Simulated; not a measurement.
# C₃HF₅O: trial inputs and their diagnosis

3 inputs were typed for C₃HF₅O. Each is run as it stands; the log then has to tell whether the result can be used.

Method: the settings change from run to run; program: unnamed code, Gaussian basis.

## (1) The geometry

An earlier PBE0-D4 in a triple-zeta def2 set relaxation fixed the geometry.

SMILES `O=C(C(F)F)C(F)(F)F`, 10 atoms, charge 0, spin multiplicity 1.

Atoms are counted from 1 here; the program's logs count them from 0.

Bond lengths: O1–C2 1.188 Å, C2–C3 1.537 Å, C2–C6 1.550 Å, C3–F4 1.336 Å, C3–F5 1.351 Å, C3–H10 1.097 Å, C6–F7 1.338 Å, C6–F8 1.320 Å, C6–F9 1.330 Å. Angles: O1–C2–C3 122.9°, O1–C2–C6 121.2°, C3–C2–C6 115.9°, C2–C3–F4 109.4°, C2–C3–F5 109.2°, C2–C3–H10 111.1°, F4–C3–F5 109.1°, F4–C3–H10 109.3°, F5–C3–H10 108.7°, C2–C6–F7 109.7°, C2–C6–F8 110.7°, C2–C6–F9 110.3°, F7–C6–F8 108.7°, F7–C6–F9 108.5°, F8–C6–F9 108.8°.

## (2) Attempt 1

in.yaml

```yaml
crystal:
  periodic: [false, false, false]
  atoms:
    - {symbol: O, position_ang: [0.370167, -1.695226, -0.699959]}
    - {symbol: C, position_ang: [0.141679, -0.613336, -0.265423]}
    - {symbol: C, position_ang: [0.466728, 0.679221, -1.030808]}
    - {symbol: F, position_ang: [1.305201, 0.401416, -2.033285]}
    - {symbol: F, position_ang: [1.056675, 1.558154, -0.190642]}
    - {symbol: C, position_ang: [-0.548647, -0.428873, 1.109913]}
    - {symbol: F, position_ang: [-1.433964, 0.571723, 1.040736]}
    - {symbol: F, position_ang: [-1.183032, -1.530235, 1.466075]}
    - {symbol: F, position_ang: [0.352069, -0.131634, 2.042013]}
    - {symbol: H, position_ang: [-0.443677, 1.137591, -1.435624]}
basis:
  gaussian: {orbitals: "6-31++G**", final_grid: {core_spheres: 1, valence_spheres: 1, degree: 3}}
magnetization: {spin_polarized: true, initial_magnetization: 2}
hamiltonian: {xc: {name: PBE}}
output: {forces: true}
```

The run is started by

```
$ dft run in.yaml --threads 4 --pin off --events-out ev --progress --plain --max-ram 11315MiB
```

Log:

```text
Functional definition: PBE
  name "PBE"
  cite "Perdew, Burke & Ernzerhof, Phys. Rev. Lett. 77, 3865 (1996) doi:10.1103/PhysRevLett.77.3865"
  parent pbe
  parameter kappa = 0.804
  parameter beta = 0.06672455060314922
  exchange = pbe_x(kappa = kappa, mu = beta*pi^2/3)
  correlation = pbe_c(beta = beta)
1548 factors; their error is unknown
mean field evaluation 1: about -18730.4431 eV, gradient 4.1e1 eV
mean field evaluation 2: about -18698.8326 eV, gradient 8.6e1 eV
mean field evaluation 4: about -18736.9316 eV, gradient 8.2e0 eV
mean field evaluation 8: about -18737.1757 eV, gradient 3.0e-1 eV
mean field evaluation 16: about -18737.8921 eV, gradient 7.5e0 eV
mean field evaluation 32: about -18738.6333 eV, gradient 1.4e-2 eV
mean field -18738.63331826 eV, -688.6320729441 hartree, gradient 7.1e-5 eV, S^2 2.360767; 3 other end points of the search recorded, 0 dependent functions left out
the calculation of the forces begins
reference -18738.63331920 eV, -688.6320729787 hartree; 37, 35 occupied and 140, 142 virtual orbitals, 1548 factors
Total energy: -18738.63331920 eV, -688.6320729787 hartree
Atom 0 at     0.370167    -1.695226    -0.699959 Å, force   -19.093661    27.752954     4.932892 eV/Å
Atom 1 at     0.141679    -0.613336    -0.265423 Å, force    -1.056229    -7.485733     8.226320 eV/Å
Atom 2 at     0.466728     0.679221    -1.030808 Å, force   -15.423948     2.831775    -3.819777 eV/Å
Atom 3 at     1.305201     0.401416    -2.033285 Å, force    -3.493728    -2.298074    -3.707334 eV/Å
Atom 4 at     1.056675     1.558154    -0.190642 Å, force    19.410754     2.166205    16.992673 eV/Å
Atom 5 at    -0.548647    -0.428873     1.109913 Å, force    10.851869   -20.007478   -33.211607 eV/Å
Atom 6 at    -1.433964     0.571723     1.040736 Å, force   -28.245286    -3.325260   -23.461967 eV/Å
Atom 7 at    -1.183032    -1.530235     1.466075 Å, force     4.314214     2.810209    10.027478 eV/Å
Atom 8 at     0.352069    -0.131634     2.042013 Å, force    24.425981     8.654400    20.357181 eV/Å
Atom 9 at    -0.443677     1.137591    -1.435624 Å, force     8.310033   -11.098997     3.664139 eV/Å
Dipole moment:     0.511584     0.328478     0.626825 e Å
```

Run time: 6 s. Hardware: 4 threads of Arm Neoverse V1, shared host; peak memory 0.49 GiB.

Diagnosis: The run converged, but a converged run isn't a right one. The integration grid is far too coarse. It also asks for charge 0 and multiplicity 3, another species or state than the molecule above. Its energy carries the error of the grid. Fix: drop final_grid and take the default grid, and set charge and spin to those of the species named.

## (3) Attempt 2

in.yaml

```yaml
crystal:
  periodic: [false, false, false]
  atoms:
    - {symbol: O, position_ang: [0.370167, -1.695226, -0.699959]}
    - {symbol: C, position_ang: [0.141679, -0.613336, -0.265423]}
    - {symbol: C, position_ang: [0.466728, 0.679221, -1.030808]}
    - {symbol: F, position_ang: [1.305201, 0.401416, -2.033285]}
    - {symbol: F, position_ang: [1.056675, 1.558154, -0.190642]}
    - {symbol: C, position_ang: [-0.548647, -0.428873, 1.109913]}
    - {symbol: F, position_ang: [-1.433964, 0.571723, 1.040736]}
    - {symbol: F, position_ang: [-1.183032, -1.530235, 1.466075]}
    - {symbol: F, position_ang: [0.352069, -0.131634, 2.042013]}
    - {symbol: H, position_ang: [-0.443677, 1.137591, -1.435624]}
basis:
  gaussian: {orbitals: "6-31G*"}
hamiltonian: {xc: {name: HF}}
correlation: {active_space: {window: {electrons: 6, orbitals: 2}}}
```

Launched as before.

Log:

```text
Functional definition: HF
  name "HF"
  cite "Fock, Z. Phys. 61, 126 (1930) doi:10.1007/BF01340294"
  parent pbe
  exchange = exact_x
  correlation = 0
1223 factors; integrals over basis functions are off by at most 7.0e-4 eV
mean field evaluation 1: about -18665.3444 eV, gradient 6.3e1 eV
mean field evaluation 2: about -18665.3667 eV, gradient 6.3e1 eV
mean field evaluation 4: about -18673.0130 eV, gradient 5.8e0 eV
mean field evaluation 8: about -18673.1243 eV, gradient 6.6e-1 eV
mean field evaluation 16: about -18673.1274 eV, gradient 1.1e-6 eV
mean field -18673.12739751 eV, -686.2247747581 hartree, gradient 1.1e-6 eV, S^2 0.000000; 0 other end points of the search recorded, 0 dependent functions left out
reference -18673.12739751 eV, -686.2247747581 hartree; 36, 36 occupied and 101, 101 virtual orbitals, 1223 factors
Error: 6 electrons in 2 orbitals form no window around the highest filled level of the reference
```

Wall time 1 s (4 threads of Arm Neoverse V1, shared host); peak memory 0.29 GiB.

What is wrong: It ended in an error. The active space doesn't fit the electrons. To mend it, choose a window whose electrons and orbitals fit the reference.

## (4) Attempt 3

in.yaml

```yaml
crystal:
  periodic: [false, false, false]
  atoms:
    - {symbol: O, position_ang: [0.370167, -1.695226, -0.699959]}
    - {symbol: C, position_ang: [0.141679, -0.613336, -0.265423]}
    - {symbol: C, position_ang: [0.466728, 0.679221, -1.030808]}
    - {symbol: F, position_ang: [1.305201, 0.401416, -2.033285]}
    - {symbol: F, position_ang: [1.056675, 1.558154, -0.190642]}
    - {symbol: C, position_ang: [-0.548647, -0.428873, 1.109913]}
    - {symbol: F, position_ang: [-1.433964, 0.571723, 1.040736]}
    - {symbol: F, position_ang: [-1.183032, -1.530235, 1.466075]}
    - {symbol: F, position_ang: [0.352069, -0.131634, 2.042013]}
    - {symbol: H, position_ang: [-0.443677, 1.137591, -1.435624]}
basis:
  gaussian: {orbitals: ANO-RCC-VTZP}
hamiltonian: {xc: {name: wB97X-D}, dispersion: d4}
output: {forces: true}
```

Launched as before.

Log:

```text
Error: YAML parse error: error: line 16 column 19: hamiltonian.xc: no functional is named "wB97X-D"; the names, which are not case-sensitive, are SVWN5, SPW92, PBE, PBE0, PBEsol, revPBE, revPBE0, RPBE, rPW86-PBE, HSE06, wPBEh, LC-wPBE, HISS, HF, BLYP, B3LYP, B3LYP5, BHLYP, CAM-B3LYP, r2SCAN, r2SCANh, r2SCAN0, r2SCAN50, B97, wB97, wB97X, wB97X-V, B97M-V, wB97M-V, B2PLYP, B2GP-PLYP, PBE0-DH, PBE-QIDH
  --> <input>:16:19
   |
14 | basis:
15 |   gaussian: {orbitals: ANO-RCC-VTZP}
16 | hamiltonian: {xc: {name: wB97X-D}, dispersion: d4}
   |                   ^ hamiltonian.xc: no functional is named "wB97X-D"; the names, which are not case-sensitive, are SVWN5, SPW92, PBE, PBE0, PBEsol, revPBE, revPBE0, RPBE, rPW86-PBE, HSE06, wPBEh, LC-wPBE, HISS, HF, BLYP, B3LYP, B3LYP5, BHLYP, CAM-B3LYP, r2SCAN, r2SCANh, r2SCAN0, r2SCAN50, B97, wB97, wB97X, wB97X-V, B97M-V, wB97M-V, B2PLYP, B2GP-PLYP, PBE0-DH, PBE-QIDH
17 | output: {forces: true}
   |
```

Wall time 0.05 s (4 threads of Arm Neoverse V1, shared host).

What is wrong: The program refused the input. The method's name isn't one that the program takes here. Cure: name a functional that the program knows.

## (5) Summary

| attempt | level | ended | cause | time |
| --- | --- | --- | --- | --- |
| 1 | PBE/6-31++G** | converged | the integration grid is far too coarse | 6 s |
| 2 | HF/6-31G* | stopped by an error | the active space doesn't fit the electrons | 1 s |
| 3 | wB97X-D/ANO-RCC-VTZP | refused | the method's name isn't one that the program takes here | 0.05 s |

In words: 1 converged, 1 stopped by an error, 1 refused. A refusal costs next to no computing time. The dangerous case is the input that converges on a wrong geometry, charge, spin, basis or grid: often only a look at the input shows it.
